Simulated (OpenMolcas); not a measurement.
# Nb²⁺ among point charges: CASSCF levels and susceptibility, part 2 of 2

Aim: the splitting of the states of Nb²⁺ in the field of 4 point charges, its lowest levels with spin-orbit coupling and its magnetic susceptibility.

OpenMolcas 26.06; ANO-RCC-VDZP, DKH2, active space 3 electrons in 5 orbitals (4d), orbitals: per spin and parity. Surroundings: 4 point charges of -2.5 e arranged as a tetrahedron (Td), 2.07 Å from the ion. The active orbitals were held to one l.

## (5) RASSI: spin-orbit coupling between the states

Input file a.inp:

```
&RASSI
NrOfJobIphs=2 10 40
1 2 3 4 5 6 7 8 9 10
1 2 3 4 5 6 7 8 9 10 11 12 13 14 15 16 17 18 19 20 21 22 23 24 25 26 27
28 29 30 31 32 33 34 35 36 37 38 39 40
IphNames
JOB001
JOB002
EJob
SpinOrbit
DIPRint=1.0
SOCoupling=1000.0
Subsets=2
Property=9
'ANGMOM' 1 'ANGMOM' 2 'ANGMOM' 3 'MLTPL  1' 1 'MLTPL  1' 2 'MLTPL  1' 3
'AMFI' 1 'AMFI' 2 'AMFI' 3
SOProperty=3
'ANGMOM' 1 'ANGMOM' 2 'ANGMOM' 3
```

The program printed:

```text
SPIN-FREE ENERGIES:
  (Shifted by EMIN (a.u.) =      -3821.3029765867)

 SF State       Relative EMIN(au)   Rel lowest level(eV)    D:o, cm**(-1)      L_eff

    11             0.0000000000        0.0000000000              0.0000         3.8
    12             0.0000000000        0.0000000000              0.0000         3.8
     3             0.0048052536        0.1307576122           1054.6313         2.8
     1             0.0048052536        0.1307576122           1054.6313         2.8
     2             0.0048052536        0.1307576122           1054.6313         2.8
    13             0.0499784540        1.3599830159          10969.0028         3.7
    14             0.0499784540        1.3599830159          10969.0028         3.7
    15             0.0499784540        1.3599830159          10969.0028         3.7
    16             0.0512279894        1.3939846073          11243.2441         4.5
    17             0.0512279894        1.3939846073          11243.2441         4.5
    18             0.0512279894        1.3939846073          11243.2441         4.5
     5             0.0615182634        1.6739972257          13501.6982         2.9
     6             0.0615182634        1.6739972257          13501.6982         2.9
     4             0.0615182634        1.6739972257          13501.6982         2.9
    19             0.0667101492        1.8152756359          14641.1854         2.7
    20             0.0667101492        1.8152756359          14641.1854         2.7
    21             0.0667101492        1.8152756359          14641.1854         2.7
    22             0.0973930082        2.6501987648          21375.2946         4.1
    23             0.0973930082        2.6501987648          21375.2946         4.1
    24             0.0973930082        2.6501987648          21375.2946         4.1
     7             0.0986034198        2.6831357413          21640.9492         1.2
     8             0.0986034198        2.6831357413          21640.9492         1.2
     9             0.0986034198        2.6831357413          21640.9492         1.2
    25             0.1104907842        3.0066074044          24249.9241         3.9
    26             0.1200618130        3.2670483667          26350.5221         4.4
    27             0.1200618130        3.2670483667          26350.5221         4.4
    28             0.1200618130        3.2670483667          26350.5221         4.4
    29             0.1277523434        3.4763183589          28038.3985         3.8
    30             0.1277523434        3.4763183589          28038.3985         3.8
    31             0.1306691007        3.5556873698          28678.5527         2.7
    32             0.1306691007        3.5556873698          28678.5527         2.7
    33             0.1306691007        3.5556873698          28678.5527         2.7
    10             0.1321943192        3.5971906782          29013.2995         2.9
    34             0.1417096120        3.8561149859          31101.6648         3.8
    35             0.1417096120        3.8561149859          31101.6648         3.8
    36             0.1417096120        3.8561149859          31101.6648         3.8
    37             0.1463439049        3.9822205203          32118.7746         3.3
    38             0.1463439049        3.9822205203          32118.7746         3.3
    39             0.1463439049        3.9822205203          32118.7746         3.3
    40             0.1656205771        4.5067654925          36349.5151         3.0
Eigenvalues of complex Hamiltonian:
   -----------------------------------
  (Shifted by EMIN (a.u.) =      -3821.3029765867)

 SO State       Relative EMIN(au)   Rel lowest level(eV)    D:o, cm**(-1)     J-value

     1            -0.0016980302        0.0000000003              0.0000         3.1
     2            -0.0016980302        0.0000000003              0.0000         3.1
     3            -0.0016980302        0.0000000000              0.0000         2.6
     4            -0.0016980302        0.0000000000              0.0000         2.6
     5             0.0031077329        0.1307714773           1054.7431         2.2
     6             0.0031077329        0.1307714773           1054.7431         2.2
     7             0.0043310673        0.1640601025           1323.2340         2.3
     8             0.0043310673        0.1640601025           1323.2340         2.3
     9             0.0043310673        0.1640601023           1323.2340         2.5
    10             0.0043310673        0.1640601023           1323.2340         2.5
    11             0.0058763386        0.2061090767           1662.3818         3.1
    12             0.0058763386        0.2061090767           1662.3818         3.1
    13             0.0058763386        0.2061090767           1662.3818         2.6
    14             0.0058763386        0.2061090767           1662.3818         2.6
    15             0.0073693589        0.2467362287           1990.0619         3.3
    16             0.0073693589        0.2467362287           1990.0619         3.3
    17             0.0488707337        1.3760461663          11098.5608         2.8
    18             0.0488707337        1.3760461663          11098.5608         2.8
    19             0.0490870126        1.3819314165          11146.0286         3.3
    20             0.0490870126        1.3819314165          11146.0286         3.3
    21             0.0490870126        1.3819314168          11146.0286         2.8
    22             0.0490870126        1.3819314168          11146.0286         2.8
    23             0.0498886129        1.4037440709          11321.9595         3.6
    24             0.0498886129        1.4037440709          11321.9595         3.6
    25             0.0519551618        1.4599777304          11775.5145         3.2
    26             0.0519551618        1.4599777304          11775.5145         3.2
    27             0.0519551618        1.4599777308          11775.5145         3.9
    28             0.0519551618        1.4599777308          11775.5145         3.9
    29             0.0607335613        1.6988501522          13702.1505         2.5
    30             0.0607335613        1.6988501522          13702.1505         2.5
    31             0.0618095453        1.7281291676          13938.3017         2.7
    32             0.0618095453        1.7281291676          13938.3017         2.8
    33             0.0618095453        1.7281291676          13938.3017         2.7
    34             0.0618095453        1.7281291676          13938.3017         2.6
    35             0.0621413368        1.7371576730          14011.1215         2.9
    36             0.0621413368        1.7371576730          14011.1215         2.9
    37             0.0622184203        1.7392552231          14028.0394         3.1
    38             0.0622184203        1.7392552231          14028.0394         2.8
    39             0.0622184203        1.7392552231          14028.0394         2.7
    40             0.0622184203        1.7392552231          14028.0394         3.2
    41             0.0655131902        1.8289104796          14751.1578         2.1
Weights of the five most important spin-orbit-free states for each spin-orbit state.

 SO State  Total energy (au)           Spin-free states, spin, and weights
 -------------------------------------------------------------------------------------------------------
    1        -0.001698      12 0.5  0.7544    1 1.5  0.1259    2 1.5  0.0878    3 1.5  0.0278   11 0.5  0.0012
    2        -0.001698      12 0.5  0.7541    1 1.5  0.1260    2 1.5  0.0881    3 1.5  0.0274   11 0.5  0.0015
    3        -0.001698      11 0.5  0.7544    3 1.5  0.1333    2 1.5  0.0733    1 1.5  0.0349   12 0.5  0.0012
    4        -0.001698      11 0.5  0.7541    3 1.5  0.1334    2 1.5  0.0729    1 1.5  0.0352   12 0.5  0.0015
    5         0.003108       2 1.5  0.3331    1 1.5  0.3331    3 1.5  0.3331    5 1.5  0.0001    6 1.5  0.0001
    6         0.003108       1 1.5  0.3331    3 1.5  0.3331    2 1.5  0.3331    4 1.5  0.0001    6 1.5  0.0001
    7         0.004331       3 1.5  0.3253    2 1.5  0.2637    1 1.5  0.2121   11 0.5  0.1957    4 1.5  0.0007
    8         0.004331       3 1.5  0.3259    2 1.5  0.2631    1 1.5  0.2120   11 0.5  0.1962    4 1.5  0.0007
    9         0.004331       1 1.5  0.3217    2 1.5  0.2708    3 1.5  0.2086   12 0.5  0.1957    5 1.5  0.0006
   10         0.004331       1 1.5  0.3222    2 1.5  0.2705    3 1.5  0.2084   12 0.5  0.1962    5 1.5  0.0007
   11         0.005876       3 1.5  0.4421    2 1.5  0.3169    1 1.5  0.1922   12 0.5  0.0450   16 0.5  0.0009
   12         0.005876       3 1.5  0.4516    2 1.5  0.3159    1 1.5  0.1837   12 0.5  0.0448   16 0.5  0.0009
```

These steps took 6.7 s in all on 1 thread, shared host.

States without spin-orbit coupling:

```tsv
state	degeneracy	E (cm-1)	free-ion L (%)
2E	2	0	G (43)
4T1	3	1055	F (93)
2T2	3	10969	G (56)
2T1	3	11243	H (51)
4T2	3	13502	F (100)
2T1	3	14641	P (59)
2T2	3	21375	H (48)
4T1	3	21641	P (93)
2A1	1	24250	G (100)
2T1	3	26351	H (66)
2E	2	28038	H (53)
2T2	3	28679	D (58)
4A2	1	29013	F (100)
2T1	3	31102	F (55)
2T2	3	32119	F (46)
2A2	1	36350	F (100)
2E	2	38969	G (54)
2T1	3	43829	F (28)
2E	2	51707	D (91)
2T2	3	56293	D (69)
```

With spin-orbit coupling:

```json
{"E (cm-1)": "0.0", "Degeneracy": "4", "Label": "Γ8", "2S+1": "2", "g": ""}
{"E (cm-1)": "1055", "Degeneracy": "2", "Label": "Γ7", "2S+1": "4", "g": "1.20 1.20 1.20"}
{"E (cm-1)": "1323", "Degeneracy": "4", "Label": "Γ8", "2S+1": "4", "g": ""}
{"E (cm-1)": "1662", "Degeneracy": "4", "Label": "Γ8", "2S+1": "4", "g": ""}
{"E (cm-1)": "1990", "Degeneracy": "2", "Label": "Γ6", "2S+1": "4", "g": "4.12 4.12 4.12"}
{"E (cm-1)": "11099", "Degeneracy": "2", "Label": "Γ7", "2S+1": "2", "g": "0.50 0.50 0.50"}
{"E (cm-1)": "11146", "Degeneracy": "4", "Label": "Γ8", "2S+1": "2", "g": ""}
{"E (cm-1)": "11322", "Degeneracy": "2", "Label": "Γ6", "2S+1": "2", "g": "0.92 0.92 0.92"}
{"E (cm-1)": "11776", "Degeneracy": "4", "Label": "Γ8", "2S+1": "2", "g": ""}
{"E (cm-1)": "13702", "Degeneracy": "2", "Label": "Γ7", "2S+1": "4", "g": "3.00 3.00 3.00"}
{"E (cm-1)": "13938", "Degeneracy": "4", "Label": "Γ8", "2S+1": "4", "g": ""}
{"E (cm-1)": "14011", "Degeneracy": "2", "Label": "Γ6", "2S+1": "4", "g": "2.10 2.10 2.10"}
{"E (cm-1)": "14028", "Degeneracy": "4", "Label": "Γ8", "2S+1": "4", "g": ""}
{"E (cm-1)": "14751", "Degeneracy": "2", "Label": "Γ6", "2S+1": "2", "g": "0.05 0.05 0.05"}
{"E (cm-1)": "15098", "Degeneracy": "4", "Label": "Γ8", "2S+1": "2", "g": ""}
{"E (cm-1)": "21539", "Degeneracy": "4", "Label": "Γ8", "2S+1": "2", "g": ""}
{"E (cm-1)": "21656", "Degeneracy": "2", "Label": "Γ7", "2S+1": "2", "g": "1.95 1.95 1.95"}
{"E (cm-1)": "21665", "Degeneracy": "2", "Label": "Γ6", "2S+1": "4", "g": "2.79 2.79 2.79"}
{"E (cm-1)": "21938", "Degeneracy": "4", "Label": "Γ8", "2S+1": "4", "g": ""}
{"E (cm-1)": "22312", "Degeneracy": "4", "Label": "Γ8", "2S+1": "4", "g": ""}
{"E (cm-1)": "22480", "Degeneracy": "2", "Label": "Γ7", "2S+1": "4", "g": "2.35 2.35 2.35"}
{"E (cm-1)": "24639", "Degeneracy": "2", "Label": "Γ6", "2S+1": "2", "g": "2.01 2.01 2.01"}
{"E (cm-1)": "26539", "Degeneracy": "2", "Label": "Γ6", "2S+1": "2", "g": "1.64 1.64 1.64"}
{"E (cm-1)": "26826", "Degeneracy": "4", "Label": "Γ8", "2S+1": "2", "g": ""}
```

Principal g values are given for doublets only; a zero marks a field direction without first-order Zeeman splitting.

Powder χT (cm³ K/mol): 0.38 at 2 K, 0.38 at 5 K, 0.38 at 10 K, 0.38 at 20 K, 0.40 at 50 K, 0.42 at 100 K, 0.44 at 150 K, 0.46 at 200 K, 0.48 at 250 K, 0.50 at 300 K.

A ligand-field fit to the states below 45000 cm-1 gives 10Dq = -14826 cm-1, B = 552 cm-1 and C = 2679 cm-1 (C/B = 4.85), with a deviation of 679 cm-1.

Orbitals of the lowest block (energies include the constant potential of the surroundings):

```tsv
shell	space	energy (hartree)	mean occupation	⟨r²⟩ (bohr²)
1s	inactive	-699.4424	2.000	0.00172
2s	inactive	-99.0184	2.000	0.0292
2p	inactive	-88.0348	6.000	0.0231
3s	inactive	-16.1992	2.000	0.222
3p	inactive	-12.4987	6.000	0.228
3d	inactive	-6.4310	10.000	0.224
4s	inactive	-0.8461	2.000	1.53
4p	inactive	0.2408	6.000	1.90
4d	RAS2		3.000	5.31
```

## (6) What came out

The summary covers parts 1 to 2.

| quantity | value |
| --- | --- |
| method | CASSCF |
| spin-free ground state | 2E, 2-fold in its orbital part |
| first state of the same spin within the active space | 2T2 at 11000 cm⁻¹ |
| lowest level | 4-fold Γ8 |
| next level | 1054.7 cm⁻¹ |
| χT at 300 K | 0.50 cm³ K/mol |
| effective moment at 300 K | 2.01 μB |

**Reading.** A ligand-field fit to the states below 45000 cm-1 gives 10Dq = -14826 cm-1, B = 552 cm-1 and C = 2679 cm-1 (C/B = 4.85), with a deviation of 679 cm-1. An orbital doublet at a regular site is open to a Jahn-Teller distortion, which this geometry leaves out. The field of point charges can differ much from that of real complexes. Point charges carry no covalency, so the field is a model and not that of real ligands.
